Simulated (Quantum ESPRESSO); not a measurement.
# InPt (R-3m) in Quantum ESPRESSO: phonons with PBEsol

Aim: the phonons of InPt with PBEsol.

Everything below comes from runs of Quantum ESPRESSO 7.5. Logs are shortened: lines on timing, memory, paths and dates and some standing lists are left out, and cuts for length are marked.

## Step 1: The crystal as given

Symmetry: R-3m, No. 166, trigonal system. The conventional cell has a = 3.165 Å, b = 3.165 Å, c = 12.986 Å, α = 90.00°, β = 90.00°, γ = 120.00°. Pt (site symmetry -3m) has 6 In at 2.83 Å and 6 Pt at 3.16 Å as nearest neighbours. Around In (site symmetry -3m) lie 6 Pt at 2.83 Å and 6 In at 3.16 Å.

The cell comes from a database or a generator and needn't be the stable form of this composition.

## Step 2: Phonons, PBEsol

Contents of pw.in:

```
&CONTROL
  calculation = 'scf'
  prefix = 'pwscf'
  outdir = './tmp'
  pseudo_dir = './pseudo'
  tprnfor = .true.
  tstress = .true.
  disk_io = 'low'
/
&SYSTEM
  ibrav = 0
  celldm(1) = 8
  nat = 2
  ntyp = 2
  ecutwfc = 56
  ecutrho = 448
  nbnd = 22
  occupations = 'smearing'
  smearing = 'gaussian'
  degauss = 0.01999163
/
&ELECTRONS
  conv_thr = 4d-10
  electron_maxstep = 120
  mixing_beta = 0.5
/
ATOMIC_SPECIES
Pt   195.0840 pt_pbesol_v1.4.uspp.F.UPF
In   114.8180 in_pbesol_v1.4.uspp.F.UPF
CELL_PARAMETERS alat
  0.3737979992562   0.2158123754850   1.0224917008693
 -0.3737979992562   0.2158123754850   1.0224917008693
  0.0000000000000  -0.4316247509936   1.0224917008693
ATOMIC_POSITIONS crystal
Pt     0.0000000000    0.0000000000    0.0000000000
In     0.5000000000    0.5000000000    0.5000000000
K_POINTS automatic
8 8 8 0 0 0
```

Contents of relax.in:

```
&CONTROL
  calculation = 'vc-relax'
  prefix = 'pwscf'
  outdir = './tmp'
  pseudo_dir = './pseudo'
  tprnfor = .true.
  tstress = .true.
  disk_io = 'low'
  nstep = 40
  forc_conv_thr = 0.0001
  etot_conv_thr = 1d-06
/
&SYSTEM
  ibrav = 0
  celldm(1) = 8
  nat = 2
  ntyp = 2
  ecutwfc = 56
  ecutrho = 448
  nbnd = 22
  occupations = 'smearing'
  smearing = 'gaussian'
  degauss = 0.01999163
/
&ELECTRONS
  conv_thr = 4d-10
  electron_maxstep = 120
  mixing_beta = 0.5
/
&IONS
  ion_dynamics = 'bfgs'
/
&CELL
  cell_dynamics = 'bfgs'
  press = 0
  press_conv_thr = 0.2
/
ATOMIC_SPECIES
Pt   195.0840 pt_pbesol_v1.4.uspp.F.UPF
In   114.8180 in_pbesol_v1.4.uspp.F.UPF
CELL_PARAMETERS alat
  0.3737979992562   0.2158123754850   1.0224917008693
 -0.3737979992562   0.2158123754850   1.0224917008693
  0.0000000000000  -0.4316247509936   1.0224917008693
ATOMIC_POSITIONS crystal
Pt     0.0000000000    0.0000000000    0.0000000000
In     0.5000000000    0.5000000000    0.5000000000
K_POINTS automatic
8 8 8 0 0 0
```

Contents of scf2.in:

```
&CONTROL
  calculation = 'scf'
  prefix = 'pwscf'
  outdir = './tmp'
  pseudo_dir = './pseudo'
  tprnfor = .true.
  tstress = .true.
  disk_io = 'low'
/
&SYSTEM
  ibrav = 0
  celldm(1) = 8
  nat = 2
  ntyp = 2
  ecutwfc = 56
  ecutrho = 448
  nbnd = 22
  occupations = 'smearing'
  smearing = 'gaussian'
  degauss = 0.01999163
/
&ELECTRONS
  conv_thr = 1d-13
  electron_maxstep = 120
  mixing_beta = 0.5
  startingpot = 'file'
  startingwfc = 'file'
/
ATOMIC_SPECIES
Pt   195.0840 pt_pbesol_v1.4.uspp.F.UPF
In   114.8180 in_pbesol_v1.4.uspp.F.UPF
CELL_PARAMETERS alat
  0.3643677931108   0.2103678434326   1.0141783964905
 -0.3643677931108   0.2103678434326   1.0141783964905
  0.0000000000000  -0.4207356868771   1.0141783964881
ATOMIC_POSITIONS crystal
Pt     0.0000000000    0.0000000000    0.0000000000
In     0.5000000000    0.5000000000    0.5000000000
K_POINTS automatic
8 8 8 0 0 0
```

Contents of ph.in:

```
phonons of InPt
&INPUTPH
  prefix = 'pwscf'
  outdir = './tmp'
  tr2_ph = 1d-18
  fildyn = 'dyn'
  niter_ph = 90
  alpha_mix(1) = 0.4
/
0.0000000000 0.0000000000 0.0000000000
```

Contents of dynmat.in:

```
&INPUT
  fildyn = 'dyn'
  asr = 'crystal'
  filout = 'dynmat.disp'
  fileig = 'dynmat.eig'
/
```

Potentials or basis: GBRV 1.5 PBEsol.

The run is started by

```
$ OMP_NUM_THREADS=1 pw.x -in pw.in > pw.out
$ OMP_NUM_THREADS=1 pw.x -in relax.in > relax.out
$ OMP_NUM_THREADS=1 pw.x -in scf2.in > scf2.out
$ OMP_NUM_THREADS=1 ph.x -in ph.in > ph.out
$ OMP_NUM_THREADS=1 dynmat.x -in dynmat.in > dynmat.out
```

pw.out:

```text
This program is part of the open-source Quantum ESPRESSO suite
     for quantum simulation of materials; please cite
[... 9 lines left out ...]
     --------------------
     sticks:   dense  smooth     PW     G-vecs:    dense   smooth      PW
     Sum        1785     893    295                40465    14415    2693

     Using Slab Decomposition

     bravais-lattice index     =            0
     lattice parameter (alat)  =       8.0000  a.u.
     unit-cell volume          =     253.3928 (a.u.)^3
     number of atoms/cell      =            2
     number of atomic types    =            2
     number of electrons       =        29.00
     number of Kohn-Sham states=           22
     kinetic-energy cutoff     =      56.0000  Ry
     charge density cutoff     =     448.0000  Ry
     scf convergence threshold =      4.0E-10
     mixing beta               =       0.5000
     number of iterations used =            8  plain     mixing
     Exchange-correlation= SLA  PW   PSX  PSC
                           (   1   4  10   8   0   0   0)

     celldm(1)=   8.000000  celldm(2)=   0.000000  celldm(3)=   0.000000
     celldm(4)=   0.000000  celldm(5)=   0.000000  celldm(6)=   0.000000

     crystal axes: (cart. coord. in units of alat)
               a(1) = (   0.373798   0.215812   1.022492 )
               a(2) = (  -0.373798   0.215812   1.022492 )
               a(3) = (   0.000000  -0.431625   1.022492 )

     reciprocal axes: (cart. coord. in units 2 pi/alat)
               b(1) = (  1.337621  0.772276  0.326001 )
               b(2) = ( -1.337621  0.772276  0.326001 )
               b(3) = (  0.000000 -1.544552  0.326001 )

     PseudoPot. # 1 for Pt read from file:
     pt_pbesol_v1.4.uspp.F.UPF
     Pseudo is Ultrasoft + core correction, Zval = 16.0
     Generated by new atomic code, or converted to UPF format
     Using radial grid of  985 points,  6 beta functions with:
                l(1) =   0
                l(2) =   0
                l(3) =   1
                l(4) =   1
                l(5) =   2
                l(6) =   2
     Q(r) pseudized with  8 coefficients,  rinner =    1.300   1.300   1.300
                                                       1.300   1.300

     PseudoPot. # 2 for In read from file:
     in_pbesol_v1.4.uspp.F.UPF
     Pseudo is Ultrasoft + core correction, Zval = 13.0
     Generated by new atomic code, or converted to UPF format
     Using radial grid of  889 points,  6 beta functions with:
                l(1) =   0
                l(2) =   0
                l(3) =   1
                l(4) =   1
                l(5) =   2
                l(6) =   2
     Q(r) pseudized with  6 coefficients,  rinner =    1.400   1.400   1.400
                                                       1.400   1.400

     atomic species   valence    mass     pseudopotential
     Pt               16.00   195.08400     Pt( 1.00)
     In               13.00   114.81800     In( 1.00)

     12 Sym. Ops., with inversion, found

   Cartesian axes

     site n.     atom                  positions (alat units)
         1        Pt     tau(   1) = (   0.0000000   0.0000000   0.0000000  )
         2        In     tau(   2) = (   0.0000000  -0.0000000   1.5337376  )

     number of k points=    65  Gaussian smearing, width (Ry)=  0.0200
                       cart. coord. in units 2pi/alat
        k(    1) = (   0.0000000   0.0000000   0.0000000), wk =   0.0039062
        k(    2) = (   0.0000000  -0.1930689   0.0407501), wk =   0.0234375
        k(    3) = (   0.0000000  -0.3861379   0.0815003), wk =   0.0234375
        k(    4) = (   0.0000000  -0.5792068   0.1222504), wk =   0.0234375
        k(    5) = (   0.0000000   0.7722758  -0.1630005), wk =   0.0117188
        k(    6) = (  -0.1672026  -0.0965345   0.0815003), wk =   0.0234375
[... 57 lines left out ...]
        k(   64) = (   1.1704182   0.4826724  -0.1630005), wk =   0.0234375
        k(   65) = (   0.0000000   0.0000000  -0.4890015), wk =   0.0039062

     Dense  grid:    40465 G-vectors     FFT dimensions: (  60,  60,  60)

     Smooth grid:    14415 G-vectors     FFT dimensions: (  45,  45,  45)

     Initial potential from superposition of free atoms

     starting charge      27.0000, renormalised to      29.0000

     negative rho (up, down):  1.948E-01 0.000E+00
     Starting wfcs are   21 randomized atomic wfcs +    1 random wfcs

     Self-consistent Calculation

     iteration #  1     ecut=    56.00 Ry     beta= 0.50
     Davidson diagonalization with overlap
     ethr =  1.00E-02,  avg # of iterations =  5.0

     negative rho (up, down):  1.689E-01 0.000E+00

     total energy              =    -340.91745438 Ry
     estimated scf accuracy    <       7.14994458 Ry

     iteration #  2     ecut=    56.00 Ry     beta= 0.50
     Davidson diagonalization with overlap
     ethr =  1.00E-02,  avg # of iterations =  2.1

     negative rho (up, down):  1.747E-01 0.000E+00

     total energy              =    -343.22136461 Ry
     estimated scf accuracy    <       4.19143390 Ry
[... 7 lines left out ...]
     total energy              =    -343.76273771 Ry
     estimated scf accuracy    <       0.07471909 Ry

     iteration #  4     ecut=    56.00 Ry     beta= 0.50
     Davidson diagonalization with overlap
     ethr =  2.58E-04,  avg # of iterations =  2.6

     negative rho (up, down):  1.739E-01 0.000E+00

     total energy              =    -343.77809125 Ry
     estimated scf accuracy    <       0.00448783 Ry

     iteration #  5     ecut=    56.00 Ry     beta= 0.50
     Davidson diagonalization with overlap
     c_bands:  1 eigenvalues not converged
     ethr =  1.55E-05,  avg # of iterations =  6.3

     negative rho (up, down):  1.742E-01 0.000E+00

     total energy              =    -343.77874380 Ry
     estimated scf accuracy    <       0.00116125 Ry

     iteration #  6     ecut=    56.00 Ry     beta= 0.50
     Davidson diagonalization with overlap
     ethr =  4.00E-06,  avg # of iterations =  2.9

     negative rho (up, down):  1.742E-01 0.000E+00

     total energy              =    -343.77903474 Ry
     estimated scf accuracy    <       0.00044693 Ry

     iteration #  7     ecut=    56.00 Ry     beta= 0.50
     Davidson diagonalization with overlap
     ethr =  1.54E-06,  avg # of iterations =  1.9
[... 24 lines left out ...]
     iteration # 10     ecut=    56.00 Ry     beta= 0.50
     Davidson diagonalization with overlap
     ethr =  4.10E-11,  avg # of iterations =  2.1

     negative rho (up, down):  1.742E-01 0.000E+00

     total energy              =    -343.77912970 Ry
     estimated scf accuracy    <          3.9E-09 Ry

     iteration # 11     ecut=    56.00 Ry     beta= 0.50
     Davidson diagonalization with overlap
     ethr =  1.36E-11,  avg # of iterations =  1.8

     negative rho (up, down):  1.742E-01 0.000E+00

     End of self-consistent calculation

          k = 0.0000 0.0000 0.0000 (  1801 PWs)   bands (ev):

   -36.4149 -36.1787 -36.1787   1.4456   1.4784   1.4784   1.7902   1.7902
     5.6687  11.5811  13.3432  13.3432  14.1691  14.1691  14.8543  19.1423
    26.4515  26.4515  27.3502  28.7920  31.2769  31.2769

          k = 0.0000-0.1931 0.0408 (  1796 PWs)   bands (ev):

   -36.4136 -36.1902 -36.1817   1.4441   1.5127   1.5432   1.7505   1.7856
     6.0402  11.7890  13.0678  13.3475  13.5689  14.0458  15.9849  19.3326
    24.2280  26.0252  27.1823  28.6083  29.7245  30.6033

          k = 0.0000-0.3861 0.0815 (  1795 PWs)   bands (ev):

   -36.4106 -36.2178 -36.1888   1.3751   1.6530   1.6584   1.6997   1.7790
     7.1376  11.8964  12.5788  13.0419  13.7394  14.1793  16.9426  20.3530
    20.8370  25.2103  25.9574  26.7058  28.8884  29.8380
[... 223 lines left out ...]
          k = 0.8360 0.2896-0.2445 (  1796 PWs)   bands (ev):

   -36.4062 -36.2505 -36.2049   1.3152   1.4800   1.6937   1.7927   1.8969
    10.0446  11.9520  12.8770  13.4025  13.6148  14.6628  16.1166  17.0905
    19.4557  21.5819  26.6422  27.8267  29.3437  29.7032

          k = 0.8360 0.0965-0.2038 (  1806 PWs)   bands (ev):

   -36.4052 -36.2430 -36.2227   1.4685   1.5572   1.6325   1.7586   1.8056
    10.7825  12.2090  12.4756  12.7647  13.5099  15.5220  16.7808  17.1504
    18.4211  21.2314  24.7180  26.9075  28.1605  31.0778

          k = 0.8360-0.0965-0.1630 (  1798 PWs)   bands (ev):

   -36.4052 -36.2431 -36.2226   1.5227   1.5789   1.6119   1.7525   1.8102
    11.3243  11.5217  12.0067  12.9484  13.0311  15.3226  16.3678  18.7641
    20.7522  21.6486  21.6718  26.3053  27.3862  31.0834

          k = 0.6688 0.3861-0.2038 (  1786 PWs)   bands (ev):

   -36.4061 -36.2565 -36.1988   1.2406   1.4551   1.7161   1.8220   1.9512
    10.0790  11.6439  12.3533  13.8150  14.2978  15.0744  15.2325  17.2886
    20.1585  21.5776  25.2885  27.1063  29.2579  29.9703

          k = 0.6688 0.1931-0.1630 (  1800 PWs)   bands (ev):

   -36.4061 -36.2505 -36.2049   1.3278   1.5008   1.6938   1.7959   1.8919
     9.9056  11.7710  12.2159  13.2606  13.8757  15.3289  16.3110  18.7780
    19.2379  20.9637  24.4307  26.7940  29.3026  30.4925

          k = 0.5016 0.2896-0.1223 (  1798 PWs)   bands (ev):
[... 107 lines left out ...]
          k = 1.1704 0.4827-0.1630 (  1776 PWs)   bands (ev):

   -36.4120 -36.2084 -36.1880   1.4408   1.5462   1.6656   1.7086   1.7842
     8.2817  10.0711  12.7856  12.9084  13.7222  14.0058  14.0384  22.5122
    22.6153  27.8936  28.1723  28.8976  29.8467  30.5216

          k = 0.0000 0.0000-0.4890 (  1796 PWs)   bands (ev):

   -36.4159 -36.1788 -36.1788   1.4838   1.4950   1.4950   1.8236   1.8236
     7.6082   8.7997  12.5785  13.1667  13.1667  13.9915  13.9915  27.1023
    27.6531  28.2831  28.2831  28.8078  29.4009  29.4009

     the Fermi energy is    16.1782 ev

!    total energy              =    -343.77912970 Ry
     estimated scf accuracy    <          1.0E-10 Ry
     smearing contrib. (-TS)   =      -0.00250120 Ry
     internal energy E=F+TS    =    -343.77662851 Ry

     The total energy is F=E-TS. E is the sum of the following terms:
     one-electron contribution =     -64.31719609 Ry
     hartree contribution      =      56.93160904 Ry
     xc contribution           =     -94.12193555 Ry
     ewald contribution        =    -242.26910591 Ry

     convergence has been achieved in  11 iterations

     negative rho (up, down):  1.742E-01 0.000E+00

     Forces acting on atoms (cartesian axes, Ry/au):

     atom    1 type  1   force =    -0.00000000    0.00000000    0.00000000
     atom    2 type  2   force =     0.00000000   -0.00000000   -0.00000000

     Total force =     0.000000     Total SCF correction =     0.000000

     Computing stress (Cartesian axis) and pressure

     negative rho (up, down):  1.742E-01 0.000E+00
          total   stress  (Ry/bohr**3)                   (kbar)     P=      -72.20
  -0.00046146   0.00000000  -0.00000000          -67.88        0.00       -0.00
   0.00000000  -0.00046146  -0.00000000            0.00      -67.88       -0.00
   0.00000000  -0.00000000  -0.00054942            0.00       -0.00      -80.82

=------------------------------------------------------------------------------=
   JOB DONE.
=------------------------------------------------------------------------------=
```

It took 31 min on 1 thread of Arm Neoverse V2, shared host; peak memory 0.22 GiB.

Results:

```
Free energy                            : -4677.3981 eV
Relaxed volume                         : 17.69 Å³/atom
Relaxed cell                           : a = 4.648 Å, b = 4.648 Å, c = 4.648 Å, α = 38.76°, β = 38.76°, γ = 38.76°
Space group after relaxing (to 0.05 Å) : R-3m (No. 166)
Pressure after relaxing                : 0.3 GPa
Band gap on the k mesh                 : none (metal or under the smearing width)
Highest phonon frequency at Γ          : 185 cm⁻¹
```

Stress tensor (GPa, compression positive):
```
0.31 0.00 0.00
0.00 0.31 0.00
0.00 0.00 0.21
```

The path:
```csv
step,energy change (eV),largest force (eV/Å),pressure (GPa),volume (Å³)
1,0.0000,0.0000,-7.22,37.55
2,-0.0426,0.0000,-2.56,36.18
3,-0.0481,0.0000,0.28,35.47
4,-0.0487,0.0000,0.06,35.50
5,-0.0494,0.0000,-0.04,35.49
6,-0.0501,0.0000,-0.06,35.43
7,-0.0502,0.0000,-0.01,35.39
8,-0.0502,0.0000,0.00,35.39
```

Final structure:
```yaml
crystal:
  lattice:
    - [1.54252, 0.89057, 4.29344]
    - [-1.54252, 0.89057, 4.29344]
    - [0.00000, -1.78115, 4.29344]
  atoms:
    - { symbol: Pt, position: [0.00000, 0.00000, 0.00000] }
    - { symbol: In, position: [0.50000, 0.50000, 0.50000] }
```

Phonon frequencies in cm⁻¹ (negative: imaginary):
| q point | frequencies |
| --- | --- |
| (0.000, 0.000, 0.000) | -4 -4 -4 100 100 185 |

Optical modes at Γ, degenerate ones joined:
| cm⁻¹ | components | symmetry | active in |
| --- | --- | --- | --- |
| 100 | 2 | Eu | IR |
| 185 | 1 | A2u | IR |
